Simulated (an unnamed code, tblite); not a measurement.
**The cluster Zn6H18O6: spin states and exact exchange**

Aim: set other spin states of the cluster Zn6H18O6 against its singlet, on many levels of theory.

Program: unnamed code, Gaussian basis. Level of theory: as each input shows. These are calculated values, not measurements.

Levels to be run: triplet, at the geometry of the singlet (GFN1-xTB, GFN2-xTB, PBE0-D4/def2-TZVP, PBE-D4/def2-TZVP); the singlet's energies come from earlier runs.

### 1 The structure

The geometry is that of the singlet, from an earlier relaxation (PBE-D4/def2-SVP).

30 atoms, charge 0, spin multiplicity 1.

Bond lengths: O1–Zn2 2.045 Å, O1–Zn3 2.120 Å, O1–Zn7 2.046 Å, O1–H14 0.978 Å, Zn2–O4 2.137 Å, Zn2–O5 2.046 Å, Zn2–H15 1.557 Å, Zn3–O4 2.046 Å, Zn3–O8 2.046 Å, Zn3–H17 1.558 Å, O4–Zn6 2.046 Å, O4–H18 0.977 Å, O5–Zn6 2.120 Å, O5–Zn10 2.046 Å, O5–H19 0.978 Å, Zn6–O12 2.046 Å, Zn6–H22 1.558 Å, Zn7–O8 2.135 Å and more. Angles: Zn2–O1–Zn3 95.7°, Zn2–O1–Zn7 135.4°, Zn2–O1–H14 108.0°, Zn3–O1–Zn7 95.6°, Zn3–O1–H14 111.2°, Zn7–O1–H14 107.7°, O1–Zn2–O4 82.5°, O1–Zn2–O5 104.2°, O1–Zn2–H15 123.6°, O4–Zn2–O5 82.5°, O4–Zn2–H15 128.1°, O5–Zn2–H15 123.6°, O1–Zn3–O4 82.9°, O1–Zn3–O8 82.9°, O1–Zn3–H17 128.3°, O4–Zn3–O8 105.0°, O4–Zn3–H17 123.0°, O8–Zn3–H17 123.0° and more.

### 2 Triplet at the fixed geometry, GFN1-xTB

Tight binding, by tblite at 300 K electronic temperature and without a spin-polarisation term:

```python
tblite.interface.Calculator('GFN1-xTB', numbers, positions, charge=0, uhf=2).singlepoint()
```

Energy -1155.2961 eV.

### 3 Triplet at the fixed geometry, GFN2-xTB

Tight binding, by tblite at 300 K electronic temperature and without a spin-polarisation term:

```python
tblite.interface.Calculator('GFN2-xTB', numbers, positions, charge=0, uhf=2).singlepoint()
```

Energy -1006.4960 eV.

### 4 Triplet at the fixed geometry, PBE0-D4/def2-TZVP

File in.yaml:

```yaml
crystal:
  periodic: [false, false, false]
  atoms:
    - {symbol: O, position_ang: [-0.018470, -1.857294, -0.836668]}
    - {symbol: Zn, position_ang: [-1.908226, -1.079240, -0.917917]}
    - {symbol: Zn, position_ang: [-0.013543, -2.175824, 1.258937]}
    - {symbol: O, position_ang: [-1.632888, -0.927112, 1.195457]}
    - {symbol: O, position_ang: [-1.621968, 0.944538, -0.829363]}
    - {symbol: Zn, position_ang: [-1.888018, 1.101656, 1.267849]}
    - {symbol: Zn, position_ang: [1.876652, -1.092131, -0.927507]}
    - {symbol: O, position_ang: [1.614058, -0.937401, 1.185981]}
    - {symbol: O, position_ang: [1.606684, 0.933954, -0.839291]}
    - {symbol: Zn, position_ang: [-0.003831, 2.192504, -0.921514]}
    - {symbol: Zn, position_ang: [1.887496, 1.089341, 1.255901]}
    - {symbol: O, position_ang: [0.001897, 1.880869, 1.192598]}
    - {symbol: H, position_ang: [0.065026, -4.723210, -0.365356]}
    - {symbol: H, position_ang: [-0.019645, -2.705625, -1.322625]}
    - {symbol: H, position_ang: [-3.084161, -1.749329, -1.687889]}
    - {symbol: H, position_ang: [0.090225, -5.071839, -1.052826]}
    - {symbol: H, position_ang: [-0.014897, -3.529902, 2.029614]}
    - {symbol: H, position_ang: [-2.353024, -1.339853, 1.709903]}
    - {symbol: H, position_ang: [-2.361815, 1.372643, -1.304233]}
    - {symbol: H, position_ang: [-4.100101, 2.334674, -0.382500]}
    - {symbol: H, position_ang: [-4.408942, 2.494343, -1.070948]}
    - {symbol: H, position_ang: [-3.057556, 1.782430, 2.039945]}
    - {symbol: H, position_ang: [3.041376, -1.771110, -1.706466]}
    - {symbol: H, position_ang: [2.333326, -1.355666, 1.697155]}
    - {symbol: H, position_ang: [2.342946, 1.354343, -1.326169]}
    - {symbol: H, position_ang: [4.119008, 2.315630, -0.373463]}
    - {symbol: H, position_ang: [-0.002771, 3.544645, -1.693989]}
    - {symbol: H, position_ang: [3.064639, 1.760971, 2.024500]}
    - {symbol: H, position_ang: [4.430769, 2.479355, -1.059523]}
    - {symbol: H, position_ang: [0.006256, 2.711741, 1.705607]}
basis:
  gaussian: {orbitals: def2-TZVP, fitting: {mean_field: def2-universal-jkfit}}
magnetization: {spin_polarized: true, initial_magnetization: 2}
hamiltonian: {xc: pbe0, dispersion: d4}
scf: {omitted_lower_state_checks: [starts]}
output: {orbitals: {seedname: orbitals}}
```

Run with:

```console
dft run in.yaml --threads 2 --pin off --events-out ev --progress --plain --max-ram 32768MiB --backend cuda --devices 0, --max-vram 18GiB
```

Log:

```text
Functional definition: PBE0
  name "PBE0"
  cite "Adamo & Barone, J. Chem. Phys. 110, 6158 (1999) doi:10.1063/1.478522"
  cite "Perdew, Burke & Ernzerhof, Phys. Rev. Lett. 77, 3865 (1996) doi:10.1103/PhysRevLett.77.3865"
  parent pbe
  parameter a = 0.25
  parameter kappa = 0.804
  parameter beta = 0.06672455060314922
  exchange = (1 - a)*pbe_x(kappa = kappa, mu = beta*pi^2/3) + a*exact_x
  correlation = pbe_c(beta = beta)
these checks for a lower state are left out or cut short: starts
2370 factors; integrals over basis functions are off by at most 8.7e-1 eV
mean field evaluation 1: about -303016.2366 eV, gradient 1.0e2 eV
mean field evaluation 2: about -302914.5986 eV, gradient 2.1e2 eV
mean field evaluation 4: about -303045.1352 eV, gradient 1.7e1 eV
mean field evaluation 8: about -303045.7985 eV, gradient 1.1e0 eV
mean field evaluation 16: about -303045.8295 eV, gradient 1.6e0 eV
mean field evaluation 32: about -303045.8895 eV, gradient 1.7e-5 eV
mean field -303045.88950666 eV, -11136.7310274881 hartree, gradient 7.3e-6 eV, S^2 2.009207; 0 other end points of the search recorded, 0 dependent functions left out
reference -303045.88958003 eV, -11136.7310301846 hartree; 124, 122 occupied and 458, 460 virtual orbitals, 2370 factors
Total energy: -303046.93492525 eV, -11136.7694459129 hartree
Checks for a lower state left out: starts
```

Run time: 29 s. Hardware: 1 × H100 (card shared with other runs) with 2 threads of AMD EPYC 7R13, shared host; peak host memory 1.2 GiB.

HOMO -2.18 eV, LUMO -6.93 eV (over both spins; with the spin held, an empty level of the minority spin lies below the top filled one); ⟨S²⟩ 2.009 (pure: 2.00).

### 5 Triplet at the fixed geometry, PBE-D4/def2-TZVP

start.molden holds the orbitals of an earlier run on this state, given as this run's starting guess.

Edit in.yaml of step 4 so:

```diff
@@ -34,5 +34,5 @@
 basis:
-  gaussian: {orbitals: def2-TZVP, fitting: {mean_field: def2-universal-jkfit}}
+  gaussian: {orbitals: def2-TZVP, fitting: {mean_field: def2-universal-jkfit}, initial_orbitals: start.molden}
 magnetization: {spin_polarized: true, initial_magnetization: 2}
-hamiltonian: {xc: pbe0, dispersion: d4}
+hamiltonian: {xc: pbe, dispersion: d4}
 scf: {omitted_lower_state_checks: [starts]}
```

Launched as before.

Log:

```text
Functional definition: PBE
  name "PBE"
  cite "Perdew, Burke & Ernzerhof, Phys. Rev. Lett. 77, 3865 (1996) doi:10.1103/PhysRevLett.77.3865"
  parent pbe
  parameter kappa = 0.804
  parameter beta = 0.06672455060314922
  exchange = pbe_x(kappa = kappa, mu = beta*pi^2/3)
  correlation = pbe_c(beta = beta)
these checks for a lower state are left out or cut short: starts
2370 factors; integrals over basis functions are off by at most 8.7e-1 eV
mean field evaluation 1: about -303042.5822 eV, gradient 1.6e1 eV
mean field evaluation 2: about -303043.2961 eV, gradient 8.0e-1 eV
mean field evaluation 4: about -303043.4075 eV, gradient 1.5e-1 eV
mean field evaluation 8: about -303043.4184 eV, gradient 2.5e-2 eV
mean field evaluation 16: about -303043.4185 eV, gradient 1.6e-4 eV
mean field -303043.41849522 eV, -11136.6402194927 hartree, gradient 3.3e-6 eV, S^2 2.003220; 0 other end points of the search recorded, 0 dependent functions left out
reference -303043.41859290 eV, -11136.6402230823 hartree; 124, 122 occupied and 458, 460 virtual orbitals, 2370 factors
Total energy: -303044.60179146 eV, -11136.6837048274 hartree
Checks for a lower state left out: starts
```

Run time: 14 s. Hardware: 1 × H100 (card shared with other runs) with 2 threads of AMD EPYC 7R13, shared host; peak host memory 1.2 GiB.

Report: HOMO -1.89 eV, LUMO -6.73 eV (over both spins; with the spin held, an empty level of the minority spin lies below the top filled one); ⟨S²⟩ 2.003 (pure: 2.00).

### 6 Triplet less singlet, vertical

The singlet's energies are those of its earlier runs, whose logs aren't repeated here.

```tsv
level	triplet less singlet, vertical (kcal/mol)	time
GFN1-xTB	+130.0	-
GFN2-xTB	+122.7	-
PBE-D4/def2-TZVP	+112.5	23 s
PBE0-D4/def2-TZVP	+137.4	39 s
```

Times add the two runs. Tight binding without a spin term can't rank spin states.

### 7 Summary of results

| quantity | value |
| --- | --- |
| triplet less singlet, vertical, functionals in def2-TZVP | +112.5 (PBE-D4) to +137.4 kcal/mol (PBE0-D4) |

**Reading.** All functionals put the triplet above the singlet, over a spread of 24.9 kcal/mol. The checks for a lower triplet were left out, so another state of that spin may lie lower. These are electronic energies, without zero-point motion, entropy or surroundings.
